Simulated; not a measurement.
# Y2AlSi2: a trial structure relaxed, part 2 of 2

Aim: relax Y2AlSi2 from this start, structure reported for this formula (Immm, No. 71), and see where it ends.

DFT r2SCAN, scalar-relativistic, plane waves, PAW. Earlier steps stand in the parts before.

## 3. Relaxing cell and atoms

Input file input.yaml:

```yaml
crystal:
  lattice:
    - [-2.025, 2.874, 4.3315]
    - [2.025, -2.874, 4.3315]
    - [2.025, 2.874, -4.3315]
  atoms:
    - { symbol: "Y", position: [0.28855, 0.78855, 0.5] }
    - { symbol: "Y", position: [0.71145, 0.21145, 0.5] }
    - { symbol: Al, position: [0.0, 0.0, 0.0] }
    - { symbol: Si, position: [0.7102, 0.5, 0.2102] }
    - { symbol: Si, position: [0.2898, 0.5, 0.7898] }
basis:
  ecutwfc: 500
kpoints:
  mp_grid: { grid: [12, 12, 12] }
hamiltonian:
  xc: r2scan
scf:
  occupations: { method: gaussian, width: 0.1 }
output:
  forces: true
  stress: true
  eigenvalues: true
  write_density: true
  write_potential: true
  elf: true
  volumetric_format: npy
relax:
  adjacent_minimum: "off"
  f_tol: 0.01
  max_steps: 80
  cell: { stress_tol: 0.05 }
```

On the command line:

```sh
$ dft run input.yaml --threads 1 --pin off --max-ram 2560MiB --backend cpu --events-out ev --progress --plain --runs-dir out
```

What it wrote:

```text
Warning: RAYON_NUM_THREADS=1 ignored (pool sized by the plan → 1); use --threads N
Engine: dft, x86_64-unknown-linux-gnu
Pseudopotentials: kind: paw
Pseudopotential: Y, paw, valence charge 11, recommended cutoff 500 eV (meta_gga), Y.paw
Pseudopotential: Al, paw, valence charge 3, recommended cutoff 500 eV (meta_gga), Al.paw
Pseudopotential: Si, paw, valence charge 4, recommended cutoff 500 eV (meta_gga), Si.paw
Functional definition: r2SCAN
  parameter k0 = 0.174
  parameter k1 = 0.065
  parameter a1 = 4.9479
  exchange = r2scan_x(k0 = k0, k1 = k1, a1 = a1)
  correlation = r2scan_c
Crystal: 5 atoms, lattice volume = 100.835 Å³
Basis set: ecut = 500 eV, 2571 PW (Γ), exchange–correlation on 180×180×180 points (64 copies of the dense FFT grid, shifted against one another)
Bands: 22, of which v1, the nominal top of the filled ones, is band 17 counted from 1 (16 counted from 0)
Symmetry: 8 space group operations
Space group: Immm (ITA 71), of the structure as read, at distance tolerance 4.7e-5 Å
k-points: 280 of 1728
Non-local potential: Y, projectors of the file, l = 0: 3, l = 1: 2, l = 2: 2, l = 3: 1
Non-local potential: Al, projectors of the file, l = 0: 2, l = 1: 2, l = 2: 1
Non-local potential: Si, projectors of the file, l = 0: 2, l = 1: 2, l = 2: 2
PAW form: soft (Blöchl's): semilocal exchange-correlation on the pseudo side does not see the compensation charge
PAW frozen core: Y, regenerated for the run's functional (the file was generated under x = pbe(κ = 0.804, μ = 0.2195149727645171), c = pbe(β = 0.06672455060314922))
PAW frozen core: Al, regenerated for the run's functional (the file was generated under x = pbe(κ = 0.804, μ = 0.2195149727645171), c = pbe(β = 0.06672455060314922))
PAW frozen core: Si, regenerated for the run's functional (the file was generated under x = pbe(κ = 0.804, μ = 0.2195149727645171), c = pbe(β = 0.06672455060314922))
PAW one-centre angular grid: Y, 590 points (default); XC on 160 Gauss nodes
PAW one-centre angular grid: Al, 302 points (default); XC on 160 Gauss nodes
PAW one-centre angular grid: Si, 302 points (default); XC on 160 Gauss nodes
Initial density: superposition of atomic densities (neutral atoms: chi_scale 0, normalization atom), corrected by the library's trained network
Initial wavefunctions: pseudopotential atomic-orbital guess
Functional: x = r2scan, c = r2scan; τ floored in thin density (d = 2e-4 eV/Å³)
SCF iter   1: F=—  HF=-9541.796642 eV  |F-HF|=—  |Δ(HF+E_count)|=         —  Δρ=4.58e-3  dr2=1.88e-2  dr2_τ=2.51e-2  ethr=1.77e-3  ⟨swp⟩=6.1  Hψ=31702  notcnv=0
preconditioner: auto → Kerker (q_TF=auto, 2.265 Å⁻¹)  [metal: Δε(μ)=0.003 eV  Ē_g=6.428 eV  σ=0.100 eV  W_gap=0.02  n_scr=16 (ndim 8)  ℏωp=15.2 eV  f_vac=0.000  D(μ)=2.40/eV (n_scr^D=14)]
SCF iter   2: F=—  HF=-9541.909406 eV  |F-HF|=—  |Δ(HF+E_count)|=   1.13e-1  Δρ=3.30e-3  dr2=1.26e-2  dr2_τ=9.59e-5  ethr=5.71e-5  ⟨swp⟩=2.0  Hψ=13720  notcnv=0  defer=301
SCF iter   3: F=—  HF=-9541.909007 eV  |F-HF|=—  |Δ(HF+E_count)|=   3.98e-4  Δρ=5.52e-4  dr2=5.83e-4  dr2_τ=2.31e-4  ethr=3.82e-5  ⟨swp⟩=2.0  Hψ=9769  notcnv=0  defer=301
SCF iter   4: F=—  HF=-9541.909272 eV  |F-HF|=—  |Δ(HF+E_count)|=   2.65e-4  Δρ=2.65e-4  dr2=1.36e-4  dr2_τ=2.58e-6  ethr=1.77e-6  ⟨swp⟩=2.4  Hψ=8401  notcnv=0  defer=301
SCF iter   5: F=—  HF=-9541.909270 eV  |F-HF|=—  |Δ(HF+E_count)|=   2.22e-6  Δρ=4.57e-5  dr2=3.58e-6  dr2_τ=9.38e-8  ethr=4.12e-7  ⟨swp⟩=2.0  Hψ=8116  notcnv=0  defer=301
SCF iter   6: F=—  HF=-9541.909230 eV  |F-HF|=—  |Δ(HF+E_count)|=   4.00e-5  Δρ=2.17e-5  dr2=1.09e-6  dr2_τ=2.69e-8  ethr=1.08e-8  ⟨swp⟩=2.1  Hψ=8190  notcnv=0  defer=301
SCF iter   7: F=-9541.909230 eV  HF=-9541.909230 eV  |F-HF|=5.03e-9  |Δ(HF+E_count)|=   1.54e-7  Δρ=5.55e-6  dr2=4.84e-8  dr2_τ=5.87e-10  ethr=3.03e-10  ⟨swp⟩=11.0  Hψ=41788  notcnv=0
SCF 1 converged in 7 iterations: F = -9541.909230 eV  dr2 = 4.84e-8
relax step   1: F+E_penalty+E_count = -9541.90922996 eV  Δ(F+E_penalty+E_count) = +0.000e0 eV  max|allowed force component| = 5.139e-2 eV/Å  Δτ_max = 0.0000 Å  P = +1.092 GPa  Ω = 100.835 Å³  (7 SCF iters, dr2 threshold 1.00e-7 eV, accepted)
Crystal: 5 atoms, lattice volume = 103.259 Å³
Basis set: ecut = 500 eV, 2613 PW (Γ), exchange–correlation on 180×180×180 points (64 copies of the dense FFT grid, shifted against one another)
Initial density: handed on by an earlier stage of this run
Initial wavefunctions: those handed on with the density
iter 1 solved again at ethr=8.37e-6 eV; its pass at ethr=3.10e-3 eV (dr2=2.76e-3 eV) is discarded
SCF iter   1: F=—  HF=-9541.883292 eV  |F-HF|=—  |Δ(HF+E_count)|=         —  Δρ=1.23e-3  dr2=2.53e-3  dr2_τ=1.83e-2  ethr=8.37e-6  ⟨swp⟩=2.3  Hψ=43623  notcnv=0
preconditioner: auto → Kerker (q_TF=auto, 2.256 Å⁻¹)  [metal: Δε(μ)=0.006 eV  Ē_g=6.341 eV  σ=0.100 eV  W_gap=0.04  n_scr=16 (ndim 8)  ℏωp=15.1 eV  f_vac=0.000  D(μ)=2.35/eV (n_scr^D=14)]
SCF iter   2: F=—  HF=-9541.910186 eV  |F-HF|=—  |Δ(HF+E_count)|=   2.69e-2  Δρ=6.29e-4  dr2=5.85e-4  dr2_τ=2.14e-5  ethr=7.65e-6  ⟨swp⟩=2.0  Hψ=10859  notcnv=0
SCF iter   3: F=—  HF=-9541.910161 eV  |F-HF|=—  |Δ(HF+E_count)|=   2.50e-5  Δρ=2.46e-4  dr2=9.32e-5  dr2_τ=3.88e-6  ethr=1.77e-6  ⟨swp⟩=2.2  Hψ=8063  notcnv=0
SCF iter   4: F=—  HF=-9541.910131 eV  |F-HF|=—  |Δ(HF+E_count)|=   2.99e-5  Δρ=6.23e-5  dr2=3.86e-6  dr2_τ=1.89e-7  ethr=2.82e-7  ⟨swp⟩=2.0  Hψ=8527  notcnv=0
SCF iter   5: F=-9541.910134 eV  HF=-9541.910134 eV  |F-HF|=1.22e-7  |Δ(HF+E_count)|=   2.80e-6  Δρ=1.55e-5  dr2=3.11e-7  dr2_τ=6.63e-9  ethr=1.52e-9  ⟨swp⟩=11.1  Hψ=48788  notcnv=0
SCF 2 converged in 5 iterations: F = -9541.910134 eV  dr2 = 3.11e-7
relax step   2: F+E_penalty+E_count = -9541.91013369 eV  Δ(F+E_penalty+E_count) = -9.037e-4 eV  max|allowed force component| = 7.335e-2 eV/Å  Δτ_max = 0.0069 Å  P = -1.342 GPa  Ω = 103.259 Å³  energy of the carried Pulay correction = -3.310e-4 eV  (5 SCF iters, dr2 threshold 5.00e-7 eV, accepted)
Crystal: 5 atoms, lattice volume = 101.965 Å³
Basis set: ecut = 500 eV, 2595 PW (Γ), exchange–correlation on 180×180×180 points (64 copies of the dense FFT grid, shifted against one another)
iter 1 solved again at ethr=2.58e-6 eV; its pass at ethr=3.10e-3 eV (dr2=8.52e-4 eV) is discarded
SCF iter   1: F=—  HF=-9541.911941 eV  |F-HF|=—  |Δ(HF+E_count)|=         —  Δρ=5.65e-4  dr2=8.97e-4  dr2_τ=3.26e-3  ethr=2.58e-6  ⟨swp⟩=2.0  Hψ=38836  notcnv=0
preconditioner: auto → Kerker (q_TF=auto, 2.261 Å⁻¹)  [metal: Δε(μ)=0.004 eV  Ē_g=6.370 eV  σ=0.100 eV  W_gap=0.02  n_scr=16 (ndim 8)  ℏωp=15.2 eV  f_vac=0.000  D(μ)=2.35/eV (n_scr^D=14)]
SCF iter   2: F=—  HF=-9541.918009 eV  |F-HF|=—  |Δ(HF+E_count)|=   6.07e-3  Δρ=2.95e-4  dr2=2.20e-4  dr2_τ=5.42e-6  ethr=2.58e-6  ⟨swp⟩=2.0  Hψ=10805  notcnv=0
SCF iter   3: F=—  HF=-9541.917930 eV  |F-HF|=—  |Δ(HF+E_count)|=   7.87e-5  Δρ=1.01e-4  dr2=2.15e-5  dr2_τ=1.02e-6  ethr=6.68e-7  ⟨swp⟩=2.0  Hψ=8023  notcnv=0
SCF iter   4: F=—  HF=-9541.917929 eV  |F-HF|=—  |Δ(HF+E_count)|=   5.11e-7  Δρ=3.33e-5  dr2=1.11e-6  dr2_τ=5.15e-8  ethr=6.52e-8  ⟨swp⟩=2.0  Hψ=8233  notcnv=0
SCF iter   5: F=-9541.917930 eV  HF=-9541.917930 eV  |F-HF|=2.73e-8  |Δ(HF+E_count)|=   6.13e-7  Δρ=7.84e-6  dr2=8.19e-8  dr2_τ=2.18e-9  ethr=1.52e-9  ⟨swp⟩=10.5  Hψ=46264  notcnv=0
SCF 3 converged in 5 iterations: F = -9541.917930 eV  dr2 = 8.19e-8
relax step   3: F+E_penalty+E_count = -9541.91793005 eV  Δ(F+E_penalty+E_count) = -7.796e-3 eV  max|allowed force component| = 3.881e-2 eV/Å  Δτ_max = 0.0023 Å  P = -0.126 GPa  Ω = 101.965 Å³  energy of the carried Pulay correction = -1.553e-4 eV  (5 SCF iters, dr2 threshold 5.00e-7 eV, accepted)
Crystal: 5 atoms, lattice volume = 101.867 Å³
iter 1 solved again at ethr=4.38e-7 eV; its pass at ethr=3.10e-3 eV (dr2=1.45e-4 eV) is discarded
SCF iter   1: F=—  HF=-9541.917942 eV  |F-HF|=—  |Δ(HF+E_count)|=         —  Δρ=2.70e-4  dr2=1.56e-4  dr2_τ=3.09e-4  ethr=4.38e-7  ⟨swp⟩=2.5  Hψ=36845  notcnv=0
preconditioner: auto → Kerker (q_TF=auto, 2.261 Å⁻¹)  [metal: Δε(μ)=0.002 eV  Ē_g=6.379 eV  σ=0.100 eV  W_gap=0.01  n_scr=16 (ndim 8)  ℏωp=15.2 eV  f_vac=0.000  D(μ)=2.35/eV (n_scr^D=14)]
SCF iter   2: F=—  HF=-9541.918095 eV  |F-HF|=—  |Δ(HF+E_count)|=   1.53e-4  Δρ=1.70e-4  dr2=5.94e-5  dr2_τ=3.00e-7  ethr=4.38e-7  ⟨swp⟩=3.0  Hψ=11168  notcnv=0
SCF iter   3: F=—  HF=-9541.918040 eV  |F-HF|=—  |Δ(HF+E_count)|=   5.49e-5  Δρ=2.80e-5  dr2=8.42e-7  dr2_τ=9.35e-8  ethr=1.80e-7  ⟨swp⟩=2.0  Hψ=8441  notcnv=0
SCF iter   4: F=—  HF=-9541.918041 eV  |F-HF|=—  |Δ(HF+E_count)|=   7.21e-7  Δρ=1.37e-5  dr2=2.28e-7  dr2_τ=5.79e-9  ethr=3.14e-10  ⟨swp⟩=9.9  Hψ=45497  notcnv=0
SCF iter   5: F=-9541.918041 eV  HF=-9541.918041 eV  |F-HF|=2.60e-9  |Δ(HF+E_count)|=   1.46e-7  Δρ=1.89e-6  dr2=5.07e-9  dr2_τ=3.49e-10  ethr=3.14e-10  ⟨swp⟩=8.3  Hψ=35469  notcnv=0
SCF 4 converged in 5 iterations: F = -9541.918041 eV  dr2 = 5.07e-9
relax step   4: F+E_penalty+E_count = -9541.91804105 eV  Δ(F+E_penalty+E_count) = -1.110e-4 eV  max|allowed force component| = 3.126e-2 eV/Å  Δτ_max = 0.0054 Å  P = -0.021 GPa  Ω = 101.867 Å³  energy of the carried Pulay correction = -1.419e-4 eV  (5 SCF iters, dr2 threshold 1.04e-7 eV, accepted)
Crystal: 5 atoms, lattice volume = 101.820 Å³
Basis set: ecut = 500 eV, 2587 PW (Γ), exchange–correlation on 180×180×180 points (64 copies of the dense FFT grid, shifted against one another)
iter 1 solved again at ethr=6.33e-8 eV; its pass at ethr=3.10e-3 eV (dr2=2.09e-5 eV) is discarded
SCF iter   1: F=—  HF=-9541.918040 eV  |F-HF|=—  |Δ(HF+E_count)|=         —  Δρ=1.27e-4  dr2=2.12e-5  dr2_τ=2.02e-4  ethr=6.33e-8  ⟨swp⟩=2.1  Hψ=36878  notcnv=0
preconditioner: auto → Kerker (q_TF=auto, 2.261 Å⁻¹)  [metal: Δε(μ)=0.006 eV  Ē_g=6.380 eV  σ=0.100 eV  W_gap=0.03  n_scr=16 (ndim 8)  ℏωp=15.2 eV  f_vac=0.000  D(μ)=2.35/eV (n_scr^D=14)]
SCF iter   2: F=—  HF=-9541.918147 eV  |F-HF|=—  |Δ(HF+E_count)|=   1.07e-4  Δρ=8.05e-5  dr2=8.95e-6  dr2_τ=7.37e-8  ethr=6.33e-8  ⟨swp⟩=2.0  Hψ=10797  notcnv=0
SCF iter   3: F=—  HF=-9541.918146 eV  |F-HF|=—  |Δ(HF+E_count)|=   1.35e-6  Δρ=1.44e-5  dr2=1.85e-7  dr2_τ=4.69e-8  ethr=2.71e-8  ⟨swp⟩=2.0  Hψ=8499  notcnv=0
SCF iter   4: F=-9541.918146 eV  HF=-9541.918146 eV  |F-HF|=2.55e-8  |Δ(HF+E_count)|=   2.38e-7  Δρ=7.03e-6  dr2=4.95e-8  dr2_τ=3.41e-9  ethr=1.85e-10  ⟨swp⟩=9.1  Hψ=39945  notcnv=0
SCF 5 converged in 4 iterations: F = -9541.918146 eV  dr2 = 4.95e-8
relax step   5: F+E_penalty+E_count = -9541.91814609 eV  Δ(F+E_penalty+E_count) = -1.050e-4 eV  max|allowed force component| = 2.222e-3 eV/Å  Δτ_max = 0.0029 Å  P = +0.005 GPa  Ω = 101.820 Å³  energy of the carried Pulay correction = -1.354e-4 eV  (4 SCF iters, dr2 threshold 6.11e-8 eV, accepted)
Initial wavefunctions: pseudopotential atomic-orbital guess (no wavefunctions were taken with the density)
iter 1 solved again at ethr=1.29e-7 eV; its pass at ethr=3.10e-3 eV (dr2=4.26e-5 eV) is discarded
SCF iter   1: F=—  HF=-9541.918341 eV  |F-HF|=—  |Δ(HF+E_count)|=         —  Δρ=2.35e-5  dr2=9.93e-8  dr2_τ=4.18e-7  ethr=1.29e-7  ⟨swp⟩=3.2  Hψ=48042  notcnv=0
preconditioner: auto → Kerker (q_TF=auto, 2.261 Å⁻¹)  [metal: Δε(μ)=0.005 eV  Ē_g=6.380 eV  σ=0.100 eV  W_gap=0.03  n_scr=16 (ndim 8)  ℏωp=15.2 eV  f_vac=0.000  D(μ)=2.35/eV (n_scr^D=14)]
SCF iter   2: F=—  HF=-9541.918299 eV  |F-HF|=—  |Δ(HF+E_count)|=   4.14e-5  Δρ=1.26e-5  dr2=3.85e-8  dr2_τ=2.39e-8  ethr=3.01e-10  ⟨swp⟩=2.0  Hψ=10616  notcnv=0
SCF iter   3: F=—  HF=-9541.918300 eV  |F-HF|=—  |Δ(HF+E_count)|=   1.69e-7  Δρ=1.25e-6  dr2=2.56e-9  dr2_τ=1.93e-10  ethr=1.17e-10  ⟨swp⟩=2.1  Hψ=9948  notcnv=0
SCF iter   4: F=—  HF=-9541.918300 eV  |F-HF|=—  |Δ(HF+E_count)|=   2.60e-9  Δρ=4.79e-7  dr2=1.94e-10  dr2_τ=3.56e-11  ethr=7.76e-12  ⟨swp⟩=2.1  Hψ=10082  notcnv=0
SCF iter   5: F=-9541.918300 eV  HF=-9541.918300 eV  |F-HF|=7.28e-12  |Δ(HF+E_count)|=  2.07e-10  Δρ=7.70e-8  dr2=5.08e-12  dr2_τ=8.78e-13  ethr=1.00e-12  ⟨swp⟩=7.0  Hψ=30547  notcnv=0
SCF 6 converged in 5 iterations: F = -9541.918300 eV  dr2 = 5.08e-12
relax step   6: F+E_penalty+E_count = -9541.91829957 eV  Δ(F+E_penalty+E_count) = -1.535e-4 eV  max|allowed force component| = 2.181e-3 eV/Å  Δτ_max = 0.0000 Å  P = +0.005 GPa  Ω = 101.820 Å³  stress off target by 1.13e-2 GPa  SCF on the basis re-selected at this cell (its energy is not comparable with the rows above)  (5 SCF iters)
basis re-selected at this cell: Δ(F+E_penalty+E_count) = -1.535e-4 eV, ΔP = -0.000 GPa vs the last step (what re-selecting the basis moved, of the pressure what is left beyond the Pulay correction that the steps carried, after the strain that the cell walked since its last selection, with what the two solves' SCF thresholds leave and, on support functions, any second-order correction that the steps lacked; it is no measure of the basis error at this ecutwfc). This SCF's stress stands 1.13e-2 GPa from its target on what of the cell is left free (relax.cell.stress_tol is 5.00e-2 GPa) and its largest allowed force component is 2.18e-3 eV/Å (relax.f_tol is 1.00e-2 eV/Å): within both
SCF converged after 5 iterations
Free energy (F): -9541.918300 eV
Harris-Foulkes:  -9541.918300 eV  (|F-HF|=7.28e-12)
Internal energy: -9541.906551 eV  (E = F + TS)
E sigma→0 (E₀):  -9541.912425 eV
Entropy (-TS):   -0.011748 eV (-2.350 meV/atom)
Fermi energy:    10.107871 eV
--- Per-component energies (eV) ---
  E_band       = -183.323783
  E_kinetic    = 717.865436
  E_local      = -1235.460839  (includes V_loc(G=0)·N_el)
  E_nonlocal   = 158.022203
  E_hartree    = 416.612900
  E_xc         = -478.805750
  E_vxc        = -578.791284  (∫ρ·V_xc dr)
  E_paw        = -7195.350141  (= ΣΔE_a)
  E_vpaw       = -107.421460  (= ΣTr[D̂ρ^β])
  E_aug_tail   = 0.000015  (compensation charges beyond the density's cutoff)
  E_vtau       = 29.236354  (kinetic-family band-sum trace: ∫τ·v_τ [+ j·A + Jᵃ·Aᵃ] dr)
  E_ewald      = -1924.269494
  E_core_change = -0.520881  (= ΣΔE_core)
  E_smearing   = -0.011748  (= −TS)
  E_closure    = -0.000000  (closes the sum)
  Σ components = -9541.918300   (vs F -9541.918300, Δ=0.00e0)
--- Forces (eV/Å), atoms counted from 1 ---
  atom   1  Y      0.00000000     0.00000000     0.00218099
  atom   2  Y      0.00000000     0.00000000    -0.00218099
  atom   3  Al     0.00000000     0.00000000     0.00000000
  atom   4  Si     0.00000000    -0.00137691     0.00000000
  atom   5  Si     0.00000000     0.00137691     0.00000000
  max |Σ_I F_I| component: 4.34e-19 eV/Å
--- Stress (GPa, compression-positive) ---
        0.011330       0.000000       0.000000
        0.000000       0.003159       0.000000
        0.000000       0.000000      -0.000720
  P = ⅓ Tr σ = 0.0046 GPa (0.046 kbar)
--- Band table (eV; the first three rows and the last of 280) ---
  k-point 0: bands = ["-33.4949", "-33.4359", "-13.0638", "-12.9385", "-12.8754", "-12.8543", "-12.7303", "-12.6800", "-0.7911", "3.2576", "4.7566", "7.1714", "7.5329", "8.4770", "9.0392", "9.4806", "9.5237", "11.4785", "13.4527", "13.5314", "13.6890", "13.8476"]
  k-point 1: bands = ["-33.4929", "-33.4372", "-13.0518", "-12.9414", "-12.8818", "-12.8451", "-12.7466", "-12.6900", "-0.6962", "3.0830", "4.9688", "6.9946", "7.5546", "8.4487", "9.1901", "9.2733", "9.4829", "11.6989", "12.8898", "13.3693", "13.4097", "14.2095"]
  k-point 2: bands = ["-33.4874", "-33.4409", "-13.0271", "-12.9497", "-12.8859", "-12.8249", "-12.8045", "-12.7027", "-0.4212", "2.7494", "5.3040", "6.7679", "7.6119", "8.3829", "8.5049", "9.4371", "9.5383", "12.0342", "12.7330", "13.0141", "13.2956", "14.0726"]
  k-point 279: bands = ["-33.4853", "-33.4451", "-13.0902", "-13.0362", "-12.8968", "-12.7908", "-12.7114", "-12.6635", "0.1069", "3.7567", "3.8513", "4.9547", "8.0764", "8.7870", "8.9312", "11.1143", "11.1530", "11.3832", "11.8514", "12.0445", "12.2202", "12.9015"]
--- Relaxed structure (5 steps of the walk, 5 accepted, 1 SCFs on fresh bases) ---
  F+E_penalty+E_count = -9541.91829957 eV   max|allowed force component| = 2.181e-3 eV/Å   (the final SCF, on the basis selected at the relaxed cell)
  cell:  # Å, volume = 101.8196 Å³
    - [-2.0381804545934408, 2.853708038902132, 4.3764226773042925]
    - [2.0381804545934408, -2.853708038902132, 4.3764226773042925]
    - [2.0381804545934408, 2.853708038902132, -4.3764226773042925]
  atoms:
    - { symbol: Y, position: [0.28940051097896263, 0.7894005109789627, 0.49999999999999994] }
    - { symbol: Y, position: [0.7105994890210374, 0.21059948902103728, 0.5000000000000001] }
    - { symbol: Al, position: [2.0095928595396902e-20, 5.006128004088558e-21, 1.5089800591308344e-20] }
    - { symbol: Si, position: [0.7101428295106298, 0.5000000000000001, 0.2101428295106296] }
    - { symbol: Si, position: [0.2898571704893705, 0.5, 0.7898571704893704] }
```

Wall time 5.5 min (1 thread of Oxide Virtual Turin-like (Zen 5), shared host); peak memory 1.3 GiB.

Relaxation path:

```csv
step,E - E(step 1) (eV/cell),largest force component (eV/Å),pressure (GPa),volume (Å³)
1,0.0000,0.0514,1.09,100.83
2,-0.0009,0.0733,-1.34,103.26
3,-0.0087,0.0388,-0.13,101.96
4,-0.0088,0.0313,-0.02,101.87
5,-0.0089,0.0022,0.00,101.82
6,-0.0091,0.0022,0.00,101.82
```

Step 1 is the start. Step 6 repeats the geometry before it on a plane-wave basis chosen anew for that cell, so its energy need not be comparable with the rows above.

Lengths and angles in the start's conventional setting:

|  | before | after | change |
| --- | --- | --- | --- |
| a (Å) | 4.050 | 4.076 | +0.7 % |
| b (Å) | 5.748 | 5.707 | -0.7 % |
| c (Å) | 8.663 | 8.753 | +1.0 % |
| volume (Å³/atom) | 20.17 | 20.36 | +1.0 % |
| shortest distance (Å) | 2.416 | 2.399 | -0.7 % |
| space group (0.01 Å) | Immm | Immm | same |

Forces and stress were held to the start's 8 operations: a distortion of lower symmetry was not tested.

The maps below are laid out on this run's own conventional cell (a, b, c = 4.076, 5.707, 8.753 Å).

Density in a lattice plane of the grid's cell (edges 5.71 and 8.75 Å, at 0.000 of the third edge), which holds Y and Al and Si.

Ten even steps from '0' (0.05 e/Å³) to '9' (3.62 e/Å³):
```
0000000000000000
0000000111000000
0000002686200000
0000015989510000
0000003898300000
0000001242100000
0000000000000000
0000000000000000
0000000000000000
1100000000000001
0000000000000000
0000000000000000
0000000000000000
0000001242100000
0000003898300000
0000015989510000
0000002686200000
0000000111000000
0000000000000000
0000000000000000
```
Columns run along the first of these edges and rows up along the second, over one cell in 16 and 20 even steps from the bottom left corner. Atoms in the plane (fractional): Y at (0.50, 0.79), Y at (0.50, 0.21), Al at (0.00, 0.00), Si at (0.21, 0.50), Si at (0.79, 0.50).

ELF in the same plane.

Values, 12 rows by 8 columns:
```
0.42 0.58 0.26 0.07 0.29 0.07 0.26 0.58
0.77 0.64 0.11 0.78 0.73 0.78 0.11 0.64
0.38 0.43 0.13 0.77 0.69 0.77 0.13 0.43
0.28 0.62 0.68 0.14 0.34 0.14 0.68 0.62
0.61 0.68 0.75 0.64 0.18 0.64 0.75 0.68
0.77 0.29 0.39 0.57 0.28 0.57 0.39 0.29
0.61 0.68 0.75 0.64 0.18 0.64 0.75 0.68
0.28 0.62 0.68 0.14 0.34 0.14 0.68 0.62
0.38 0.43 0.13 0.77 0.69 0.77 0.13 0.43
0.77 0.64 0.11 0.78 0.73 0.78 0.11 0.64
0.42 0.58 0.26 0.07 0.29 0.07 0.26 0.58
0.09 0.16 0.34 0.21 0.22 0.21 0.34 0.16
```
Columns run along the first of these edges and rows up along the second, over one cell in 8 and 12 even steps from the bottom left corner. Atoms in the plane (fractional): Y at (0.50, 0.79), Y at (0.50, 0.21), Al at (0.00, 0.00), Si at (0.21, 0.50), Si at (0.79, 0.50).

Both are smooth fields of the valence electrons: close to the nuclei they are not physical.

Maxima of ELF outside the ion cores: 0.86 beside Si, off the lines to its neighbours, 1.1 Å from Si; 0.86 in the shell around Si, 1.0 Å from Si; 0.81 on the Si–Al line, 1.1 Å from Si.

## 4. Results

This closing draws on all 2 parts. Changes of volume or cell count from the first structure of part 1.

| quantity | value |
| --- | --- |
| cell (conventional) | a = 4.076 Å, b = 5.707 Å, c = 8.753 Å, α = 90.00°, β = 90.00°, γ = 90.00° |
| space group | Immm (No. 71) |
| volume | 20.36 Å³/atom |
| gap on the mesh | none (metal) |

The space group stayed Immm, and from the first guess the volume went from 20.17 to 20.36 Å³/atom.
